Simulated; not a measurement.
# CH4Cl2OSi2: a spread of methods and bases

Aim: run CH4Cl2OSi2 under a spread of inputs, and see what each costs and gives.

Computed with an electronic-structure code, Gaussian basis. Level: the settings change from run to run.

## Step 1: The relaxed structure

The geometry comes from an earlier relaxation with PBE0-D4 in a triple-zeta def2 set; it is a stationary point, not always the lowest conformer.

SMILES `[SiH3][SiH]1OC1(Cl)Cl`, 10 atoms, charge 0, spin multiplicity 1.

Atoms are counted from 1 here; the program's logs count them from 0.

Bond lengths: Si1–Si2 2.332 Å, Si1–H7 1.481 Å, Si1–H8 1.486 Å, Si1–H9 1.486 Å, Si2–O3 1.702 Å, Si2–C4 1.825 Å, Si2–H10 1.482 Å, O3–C4 1.397 Å, C4–Cl5 1.759 Å, C4–Cl6 1.761 Å. Angles: Si2–Si1–H7 108.9°, Si2–Si1–H8 108.9°, Si2–Si1–H9 108.0°, H7–Si1–H8 110.7°, H7–Si1–H9 110.9°, H8–Si1–H9 109.3°, Si1–Si2–O3 116.4°, Si1–Si2–C4 121.9°, Si1–Si2–H10 118.9°, O3–Si2–C4 46.5°, O3–Si2–H10 113.7°, C4–Si2–H10 117.5°, Si2–O3–C4 71.4°, Si2–C4–O3 62.1°, Si2–C4–Cl5 122.7°, Si2–C4–Cl6 123.0°, O3–C4–Cl5 113.6°, O3–C4–Cl6 113.6° and more.

## Step 2: wB97M-V/6-31G*

This run has charge -1, multiplicity 2, coordinates scaled by 1.05, a point charge of 2.00 e beside it, relativity set to none.

in.yaml

```yaml
crystal:
  periodic: [false, false, false]
  atoms:
    - {symbol: Si, position_ang: [-0.477578, -1.483762, 1.221813]}
    - {symbol: Si, position_ang: [0.817442, -0.013838, -0.247373]}
    - {symbol: O, position_ang: [0.106801, 0.331971, -1.850327]}
    - {symbol: C, position_ang: [0.052071, 1.554025, -1.039979]}
    - {symbol: Cl, position_ang: [1.076915, 2.934664, -1.713602]}
    - {symbol: Cl, position_ang: [-1.669209, 2.126718, -0.680054]}
    - {symbol: H, position_ang: [-1.976820, -1.076709, 1.148010]}
    - {symbol: H, position_ang: [-0.283244, -2.960363, 0.756806]}
    - {symbol: H, position_ang: [0.072956, -1.321997, 2.672507]}
    - {symbol: H, position_ang: [2.368026, -0.144470, -0.264755]}
basis:
  gaussian: {orbitals: "6-31G*", point_charges: [{charge: 2.00, position_ang: [5.787, 0.303, 0.963]}]}
total_charge: -1
magnetization: {spin_polarized: true, initial_magnetization: 1}
hamiltonian: {xc: {name: wB97M-V}, pseudopotentials: {relativity: none}}
output: {forces: true}
```

The run is started by

```
dft run in.yaml --threads 4 --pin off --events-out ev --progress --plain --max-ram 10444MiB
```

The log of the run, cut to the lines that bear on the results:

```text
Functional definition: wB97M-V
  name "wB97M-V"
  cite "Mardirossian & Head-Gordon, J. Chem. Phys. 144, 214110 (2016) doi:10.1063/1.4952647"
  cite "Becke, J. Chem. Phys. 107, 8554 (1997) doi:10.1063/1.475007"
  cite "Vydrov & Van Voorhis, J. Chem. Phys. 133, 244103 (2010) doi:10.1063/1.3521275"
  # Of w^i u^j: cxij and so on, Table III.
[...]
  gx(w, u) = 1 - cx + cx01*u + cx10*w
  gss(w, u) = css00 + css04*u^4 + css10*w + css20*w^2 + css43*w^4*u^3
  gos(w, u) = cos00 + cos10*w + (cos20 + cos21*u)*w^2 + (cos60 + cos61*u)*w^6
[...]
      + integral(e_c_pw_mod_opposite_spin*gos(b97_w_opposite, b97_u_opposite)) + vv10(b, c)
1064 factors; integrals over basis functions are off by at most 8.6e-4 eV
305 factors; integrals over basis functions are off by at most 3.7e-6 eV
[...]
mean field -43948.22906508 eV, -1615.0676289621 hartree, gradient 7.7e-5 eV, S^2 0.753449; 4 other end points of the search recorded, 0 dependent functions left out
[...]
reference -43948.22911500 eV, -1615.0676307965 hartree; 41, 40 occupied and 73, 74 virtual orbitals, 1064 factors
Total energy: -43948.22911500 eV, -1615.0676307965 hartree
Atom 0 at    -0.477578    -1.483762     1.221813 Å, force     0.611407     0.361006    -0.981186 eV/Å
Atom 1 at     0.817442    -0.013838    -0.247373 Å, force    -0.934854     0.113778     0.962227 eV/Å
Atom 2 at     0.106801     0.331971    -1.850327 Å, force     0.274857     1.592764     1.457291 eV/Å
Atom 3 at     0.052071     1.554025    -1.039979 Å, force     0.047578    -1.783242    -0.264689 eV/Å
Atom 4 at     1.076915     2.934664    -1.713602 Å, force    -0.188951    -0.111382    -0.144131 eV/Å
Atom 5 at    -1.669209     2.126718    -0.680054 Å, force     0.813039    -0.178436    -0.434192 eV/Å
Atom 6 at    -1.976820    -1.076709     1.148010 Å, force     1.247046    -0.333204     0.110317 eV/Å
Atom 7 at    -0.283244    -2.960363     0.756806 Å, force    -0.340523     0.810132     0.720166 eV/Å
Atom 8 at     0.072956    -1.321997     2.672507 Å, force    -0.443974    -0.329618    -0.928105 eV/Å
Atom 9 at     2.368026    -0.144470    -0.264755 Å, force    -0.074173    -0.187699    -0.183531 eV/Å
Dipole moment:    -0.892079     0.013444     0.139095 e Å
```

Run time: 9 s. Hardware: 4 threads of Intel Xeon 6975P-C, shared host; peak memory 0.7 GiB.

Largest force 2.176 eV/Å, ⟨S²⟩ 0.753.

## Step 3: BHLYP/ANO-RCC-VTZP

in.yaml

```yaml
crystal:
  periodic: [false, false, false]
  atoms:
    - {symbol: Si, position_ang: [-0.454836, -1.413106, 1.163632]}
    - {symbol: Si, position_ang: [0.778516, -0.013179, -0.235593]}
    - {symbol: O, position_ang: [0.101715, 0.316163, -1.762217]}
    - {symbol: C, position_ang: [0.049591, 1.480024, -0.990456]}
    - {symbol: Cl, position_ang: [1.025634, 2.794918, -1.632002]}
    - {symbol: Cl, position_ang: [-1.589723, 2.025446, -0.647670]}
    - {symbol: H, position_ang: [-1.882686, -1.025437, 1.093343]}
    - {symbol: H, position_ang: [-0.269757, -2.819393, 0.720767]}
    - {symbol: H, position_ang: [0.069482, -1.259045, 2.545245]}
    - {symbol: H, position_ang: [2.255263, -0.137590, -0.252148]}
basis:
  gaussian: {orbitals: ANO-RCC-VTZP}
hamiltonian: {xc: {name: BHLYP}}
output: {forces: true}
```

The command is unchanged.

The log of the run, cut to the lines that bear on the results:

```text
Functional definition: BHLYP
  name "BHLYP"
  cite "Becke, J. Chem. Phys. 98, 1372 (1993) doi:10.1063/1.464304"
  cite "Becke, Phys. Rev. A 38, 3098 (1988) doi:10.1103/PhysRevA.38.3098"
  cite "Lee, Yang & Parr, Phys. Rev. B 37, 785 (1988) doi:10.1103/PhysRevB.37.785"
[...]
1520 factors; integrals over basis functions are off by at most 8.6e-4 eV
[...]
mean field -44062.54501007 eV, -1619.2686624544 hartree, gradient 2.9e-5 eV, S^2 0.000000; 0 other end points of the search recorded, 0 dependent functions left out
[...]
reference -44062.54523419 eV, -1619.2686706907 hartree; 40, 40 occupied and 212, 212 virtual orbitals, 1520 factors
Total energy: -44062.54523419 eV, -1619.2686706907 hartree
Relativity: scalar
Atom 0 at    -0.454836    -1.413106     1.163632 Å, force    -0.147205    -0.181816     0.189329 eV/Å
Atom 1 at     0.778516    -0.013179    -0.235593 Å, force     0.091045     0.125835    -0.387558 eV/Å
Atom 2 at     0.101715     0.316163    -1.762217 Å, force     0.102095     0.146308     0.386171 eV/Å
Atom 3 at     0.049591     1.480024    -0.990456 Å, force     0.129316    -0.298220     0.025681 eV/Å
Atom 4 at     1.025634     2.794918    -1.632002 Å, force    -0.000329     0.016323    -0.043664 eV/Å
Atom 5 at    -1.589723     2.025446    -0.647670 Å, force    -0.035198     0.016945    -0.037276 eV/Å
Atom 6 at    -1.882686    -1.025437     1.093343 Å, force     0.261768    -0.078438     0.019205 eV/Å
Atom 7 at    -0.269757    -2.819393     0.720767 Å, force    -0.025583     0.250579     0.072190 eV/Å
Atom 8 at     0.069482    -1.259045     2.545245 Å, force    -0.094280    -0.028911    -0.235706 eV/Å
Atom 9 at     2.255263    -0.137590    -0.252148 Å, force    -0.281631     0.031394     0.011626 eV/Å
Dipole moment:     0.213388    -0.563222     0.585194 e Å
```

Run time: 15 s. Hardware: 4 threads of Intel Xeon 6975P-C, shared host; peak memory 1.1 GiB.

Largest force 0.425 eV/Å, dipole 4.03 D.

## Step 4: CAM-B3LYP/aug-pcseg-2

Options: a grid of angular degree 47, D3(BJ) with three-body dispersion.

in.yaml: that of step 3 with these lines changed.

```diff
@@ -14,4 +14,4 @@
 basis:
-  gaussian: {orbitals: ANO-RCC-VTZP}
-hamiltonian: {xc: {name: BHLYP}}
+  gaussian: {orbitals: aug-pcseg-2, final_grid: {core_spheres: 20, valence_spheres: 16, degree: 47}}
+hamiltonian: {xc: {name: CAM-B3LYP}, dispersion: d3bjatm}
 output: {forces: true}
```

The command is unchanged.

The log of the run, cut to the lines that bear on the results:

```text
Functional definition: CAM-B3LYP
  name "CAM-B3LYP"
  cite "Yanai, Tew & Handy, Chem. Phys. Lett. 393, 51 (2004) doi:10.1016/j.cplett.2004.06.011"
  cite "Iikura, Tsuneda, Yanai & Hirao, J. Chem. Phys. 115, 3540 (2001) doi:10.1063/1.1383587"
  cite "Becke, Phys. Rev. A 38, 3098 (1988) doi:10.1103/PhysRevA.38.3098"
  cite "Lee, Yang & Parr, Phys. Rev. B 37, 785 (1988) doi:10.1103/PhysRevB.37.785"
  cite "Vosko, Wilk & Nusair, Can. J. Phys. 58, 1200 (1980) doi:10.1139/p80-159"
[...]
  # Exact exchange under (alpha + beta erf(omega r))/r, Becke's under what is left of 1/r.
[...]
1993 factors; their error is unknown
741 factors; integrals over basis functions are off by at most 3.4e-5 eV
[...]
mean field -43952.28270382 eV, -1615.2165974381 hartree, gradient 3.6e-5 eV, S^2 0.000000; 0 other end points of the search recorded, 0 dependent functions left out
[...]
Atom 0 at    -0.454836    -1.413106     1.163632 Å, force    -0.073176    -0.076872     0.090962 eV/Å
Atom 1 at     0.778516    -0.013179    -0.235593 Å, force     0.031562     0.043846    -0.206673 eV/Å
Atom 2 at     0.101715     0.316163    -1.762217 Å, force     0.059492    -0.106114     0.090618 eV/Å
Atom 3 at     0.049591     1.480024    -0.990456 Å, force     0.121694    -0.136686     0.163305 eV/Å
Atom 4 at     1.025634     2.794918    -1.632002 Å, force     0.083646     0.115780    -0.075034 eV/Å
Atom 5 at    -1.589723     2.025446    -0.647670 Å, force    -0.154066     0.044270     0.015429 eV/Å
Atom 6 at    -1.882686    -1.025437     1.093343 Å, force     0.158459    -0.043996     0.009504 eV/Å
Atom 7 at    -0.269757    -2.819393     0.720767 Å, force    -0.012361     0.154693     0.039888 eV/Å
Atom 8 at     0.069482    -1.259045     2.545245 Å, force    -0.056564    -0.016744    -0.141581 eV/Å
Atom 9 at     2.255263    -0.137590    -0.252148 Å, force    -0.158686     0.021823     0.013582 eV/Å
Dipole moment:     0.202856    -0.544747     0.558849 e Å
```

It took 15 s on 4 threads of Intel Xeon 6975P-C, shared host; peak memory 2.7 GiB.

Largest force 0.245 eV/Å, dipole 3.87 D.

## Step 5: CAM-B3LYP/cc-pVTZ-DK

This run has D3(BJ) dispersion.

in.yaml: that of step 4 with these lines changed.

```diff
@@ -14,4 +14,4 @@
 basis:
-  gaussian: {orbitals: aug-pcseg-2, final_grid: {core_spheres: 20, valence_spheres: 16, degree: 47}}
-hamiltonian: {xc: {name: CAM-B3LYP}, dispersion: d3bjatm}
+  gaussian: {orbitals: cc-pVTZ-DK}
+hamiltonian: {xc: {name: CAM-B3LYP}, dispersion: d3bj}
 output: {forces: true}
```

The command is unchanged.

The log of the run, cut to the lines that bear on the results:

```text
Functional definition: CAM-B3LYP
  name "CAM-B3LYP"
  cite "Yanai, Tew & Handy, Chem. Phys. Lett. 393, 51 (2004) doi:10.1016/j.cplett.2004.06.011"
  cite "Iikura, Tsuneda, Yanai & Hirao, J. Chem. Phys. 115, 3540 (2001) doi:10.1063/1.1383587"
  cite "Becke, Phys. Rev. A 38, 3098 (1988) doi:10.1103/PhysRevA.38.3098"
  cite "Lee, Yang & Parr, Phys. Rev. B 37, 785 (1988) doi:10.1103/PhysRevB.37.785"
  cite "Vosko, Wilk & Nusair, Can. J. Phys. 58, 1200 (1980) doi:10.1139/p80-159"
[...]
  # Exact exchange under (alpha + beta erf(omega r))/r, Becke's under what is left of 1/r.
[...]
1722 factors; their error is unknown
366 factors; integrals over basis functions are off by at most 1.1e-5 eV
[...]
mean field -44063.86489615 eV, -1619.3171673731 hartree, gradient 9.7e-6 eV, S^2 0.000000; 0 other end points of the search recorded, 0 dependent functions left out
[...]
Relativity: scalar
Atom 0 at    -0.454836    -1.413106     1.163632 Å, force    -0.051661    -0.061595     0.070149 eV/Å
Atom 1 at     0.778516    -0.013179    -0.235593 Å, force     0.125221    -0.040415     0.031157 eV/Å
Atom 2 at     0.101715     0.316163    -1.762217 Å, force    -0.040489    -0.047549    -0.120460 eV/Å
Atom 3 at     0.049591     1.480024    -0.990456 Å, force     0.128209    -0.171378     0.142004 eV/Å
Atom 4 at     1.025634     2.794918    -1.632002 Å, force     0.122323     0.171109    -0.102769 eV/Å
Atom 5 at    -1.589723     2.025446    -0.647670 Å, force    -0.227280     0.068776     0.028729 eV/Å
Atom 6 at    -1.882686    -1.025437     1.093343 Å, force     0.118210    -0.035014     0.008933 eV/Å
Atom 7 at    -0.269757    -2.819393     0.720767 Å, force    -0.012508     0.115113     0.032580 eV/Å
Atom 8 at     0.069482    -1.259045     2.545245 Å, force    -0.045840    -0.014273    -0.104499 eV/Å
Atom 9 at     2.255263    -0.137590    -0.252148 Å, force    -0.116186     0.015226     0.014177 eV/Å
Dipole moment:     0.196038    -0.527093     0.537725 e Å
```

It took 4.7 s on 4 threads of Intel Xeon 6975P-C, shared host; peak memory 1.1 GiB.

Largest force 0.257 eV/Å, dipole 3.74 D.

## Step 6: wB97/def2-mTZVP

Set apart from the defaults: coordinates scaled by 0.92, high accuracy, the search for lower states set to light.

in.yaml

```yaml
crystal:
  periodic: [false, false, false]
  atoms:
    - {symbol: Si, position_ang: [-0.418449, -1.300058, 1.070541]}
    - {symbol: Si, position_ang: [0.716235, -0.012125, -0.216745]}
    - {symbol: O, position_ang: [0.093578, 0.290870, -1.621239]}
    - {symbol: C, position_ang: [0.045624, 1.361622, -0.911220]}
    - {symbol: Cl, position_ang: [0.943583, 2.571325, -1.501442]}
    - {symbol: Cl, position_ang: [-1.462545, 1.863410, -0.595857]}
    - {symbol: H, position_ang: [-1.732071, -0.943402, 1.005875]}
    - {symbol: H, position_ang: [-0.248176, -2.593841, 0.663106]}
    - {symbol: H, position_ang: [0.063923, -1.158321, 2.341625]}
    - {symbol: H, position_ang: [2.074842, -0.126583, -0.231976]}
basis:
  gaussian: {orbitals: def2-mTZVP}
hamiltonian: {xc: {name: wB97}}
accuracy: high
scf: {lower_state_search: light}
output: {forces: true}
```

Same command.

The log of the run, cut to the lines that bear on the results:

```text
Functional definition: wB97
  name "wB97"
  cite "Chai & Head-Gordon, J. Chem. Phys. 128, 084106 (2008) doi:10.1063/1.2834918"
  cite "Becke, J. Chem. Phys. 107, 8554 (1997) doi:10.1063/1.475007"
[...]
  # The coefficients of nought are those of the uniform gas.
[...]
      + integral(e_c_pw_opposite_spin*poly(b97_u_opposite, 1, cos1, cos2, cos3, cos4))
2840 factors; integrals over basis functions are off by at most 6.7e-9 eV
737 factors; integrals over basis functions are off by at most 2.4e-9 eV
[...]
mean field -43946.81468024 eV, -1615.0156512780 hartree, gradient 3.1e-8 eV, S^2 0.000000; 0 other end points of the search recorded, 0 dependent functions left out
[...]
reference -43946.81467911 eV, -1615.0156512365 hartree; 40, 40 occupied and 103, 103 virtual orbitals, 2840 factors
Total energy: -43946.81467911 eV, -1615.0156512365 hartree
Atom 0 at    -0.418449    -1.300058     1.070541 Å, force    -0.096726    -0.185877     0.212112 eV/Å
Atom 1 at     0.716235    -0.012125    -0.216745 Å, force     2.478414    -2.701727     4.128645 eV/Å
Atom 2 at     0.093578     0.290870    -1.621239 Å, force    -1.550414    -4.514839    -7.548009 eV/Å
Atom 3 at     0.045624     1.361622    -0.911220 Å, force    -0.113407     3.022486     2.165611 eV/Å
Atom 4 at     0.943583     2.571325    -1.501442 Å, force     3.605505     4.536525    -2.115192 eV/Å
Atom 5 at    -1.462545     1.863410    -0.595857 Å, force    -5.706120     1.816157     1.354558 eV/Å
Atom 6 at    -1.732071    -0.943402     1.005875 Å, force    -2.806624     0.730517    -0.116371 eV/Å
Atom 7 at    -0.248176    -2.593841     0.663106 Å, force     0.334107    -2.719400    -0.823421 eV/Å
Atom 8 at     0.063923    -1.158321     2.341625 Å, force     0.972066     0.252114     2.690572 eV/Å
Atom 9 at     2.074842    -0.126583    -0.231976 Å, force     2.883198    -0.235955     0.051496 eV/Å
Dipole moment:     0.180681    -0.449180     0.447270 e Å
```

Run time: 12 s. Hardware: 4 threads of Intel Xeon 6975P-C, shared host; peak memory 0.95 GiB.

Largest force 8.931 eV/Å, dipole 3.17 D.

## Step 7: HSE06/def2-TZVPP

Set apart from the defaults: D3(BJ) dispersion, the search for lower states set to off.

in.yaml

```yaml
crystal:
  periodic: [false, false, false]
  atoms:
    - {symbol: Si, position_ang: [-0.454836, -1.413106, 1.163632]}
    - {symbol: Si, position_ang: [0.778516, -0.013179, -0.235593]}
    - {symbol: O, position_ang: [0.101715, 0.316163, -1.762217]}
    - {symbol: C, position_ang: [0.049591, 1.480024, -0.990456]}
    - {symbol: Cl, position_ang: [1.025634, 2.794918, -1.632002]}
    - {symbol: Cl, position_ang: [-1.589723, 2.025446, -0.647670]}
    - {symbol: H, position_ang: [-1.882686, -1.025437, 1.093343]}
    - {symbol: H, position_ang: [-0.269757, -2.819393, 0.720767]}
    - {symbol: H, position_ang: [0.069482, -1.259045, 2.545245]}
    - {symbol: H, position_ang: [2.255263, -0.137590, -0.252148]}
basis:
  gaussian: {orbitals: def2-TZVPP}
hamiltonian: {xc: {name: HSE06}, dispersion: d3bj}
scf: {lower_state_search: off}
output: {forces: true}
```

The command is unchanged.

The log of the run, cut to the lines that bear on the results:

```text
Functional definition: HSE06
  name "HSE06"
  cite "Heyd, Scuseria & Ernzerhof, J. Chem. Phys. 118, 8207 (2003) doi:10.1063/1.1564060"
  cite "Krukau, Vydrov, Izmaylov & Scuseria, J. Chem. Phys. 125, 224106 (2006) doi:10.1063/1.2404663"
  cite "Heyd & Scuseria, J. Chem. Phys. 120, 7274 (2004) doi:10.1063/1.1668634"
  cite "Ernzerhof & Perdew, J. Chem. Phys. 109, 3313 (1998) doi:10.1063/1.476928"
  cite "Perdew, Burke & Ernzerhof, Phys. Rev. Lett. 77, 3865 (1996) doi:10.1103/PhysRevLett.77.3865"
  parent pbe
[...]
  # The whole range is PBE's own exchange, as in plane waves. The composition of these papers is wPBEh.
[...]
1799 factors; their error is unknown
118 factors; integrals over basis functions are off by at most 6.6e-7 eV
[...]
Atom 1 at     0.778516    -0.013179    -0.235593 Å, force     0.010628    -0.017009     0.013012 eV/Å
Atom 2 at     0.101715     0.316163    -1.762217 Å, force    -0.001925     0.001229    -0.009634 eV/Å
Atom 3 at     0.049591     1.480024    -0.990456 Å, force     0.003540     0.005537    -0.012410 eV/Å
Atom 4 at     1.025634     2.794918    -1.632002 Å, force     0.009381     0.009827    -0.003140 eV/Å
Atom 5 at    -1.589723     2.025446    -0.647670 Å, force    -0.018980     0.005818     0.004765 eV/Å
Atom 6 at    -1.882686    -1.025437     1.093343 Å, force     0.003389    -0.001351     0.000826 eV/Å
Atom 7 at    -0.269757    -2.819393     0.720767 Å, force    -0.000774     0.003095     0.002000 eV/Å
Atom 8 at     0.069482    -1.259045     2.545245 Å, force    -0.001990    -0.001172    -0.003692 eV/Å
Atom 9 at     2.255263    -0.137590    -0.252148 Å, force    -0.001977     0.001198    -0.000068 eV/Å
Dipole moment:     0.184392    -0.506888     0.507484 e Å
Checks for a lower state left out: stability, starts, cluster_reference, orbital_swaps, neighbouring_geometries, increment
```

Wall time 4.9 s (4 threads of Intel Xeon 6975P-C, shared host); peak memory 1.1 GiB.

Largest force 0.024 eV/Å, dipole 3.56 D.

## Step 8: CAM-B3LYP/aug-pcseg-2

This run has a point charge of 2.00 e beside it.

in.yaml: that of step 7 with these lines changed.

```diff
@@ -14,5 +14,3 @@
 basis:
-  gaussian: {orbitals: def2-TZVPP}
-hamiltonian: {xc: {name: HSE06}, dispersion: d3bj}
-scf: {lower_state_search: off}
-output: {forces: true}
+  gaussian: {orbitals: aug-pcseg-2, point_charges: [{charge: 2.00, position_ang: [4.829, 0.001, 0.994]}]}
+hamiltonian: {xc: {name: CAM-B3LYP}}
```

The command is unchanged.

The log of the run, cut to the lines that bear on the results:

```text
Functional definition: CAM-B3LYP
  name "CAM-B3LYP"
  cite "Yanai, Tew & Handy, Chem. Phys. Lett. 393, 51 (2004) doi:10.1016/j.cplett.2004.06.011"
  cite "Iikura, Tsuneda, Yanai & Hirao, J. Chem. Phys. 115, 3540 (2001) doi:10.1063/1.1383587"
  cite "Becke, Phys. Rev. A 38, 3098 (1988) doi:10.1103/PhysRevA.38.3098"
  cite "Lee, Yang & Parr, Phys. Rev. B 37, 785 (1988) doi:10.1103/PhysRevB.37.785"
  cite "Vosko, Wilk & Nusair, Can. J. Phys. 58, 1200 (1980) doi:10.1139/p80-159"
[...]
  # Exact exchange under (alpha + beta erf(omega r))/r, Becke's under what is left of 1/r.
[...]
1993 factors; their error is unknown
741 factors; integrals over basis functions are off by at most 3.4e-5 eV
[...]
a density is far from that of the atoms, so the factors are made again for it
2744 factors; integrals over basis functions are off by at most 7.0e-4 eV
807 factors; integrals over basis functions are off by at most 3.0e-5 eV
[...]
mean field -43959.63575771 eV, -1615.4868171846 hartree, gradient 1.5e-5 eV, S^2 0.000000; 0 other end points of the search recorded, 0 dependent functions left out
reference -43959.63604871 eV, -1615.4868278786 hartree; 40, 40 occupied and 344, 344 virtual orbitals, 2744 factors
Total energy: -43959.63604871 eV, -1615.4868278786 hartree
```

Run time: 56 s. Hardware: 4 threads of Intel Xeon 6975P-C, shared host; peak memory 3.2 GiB.

(Continued in part 2 of 2.)
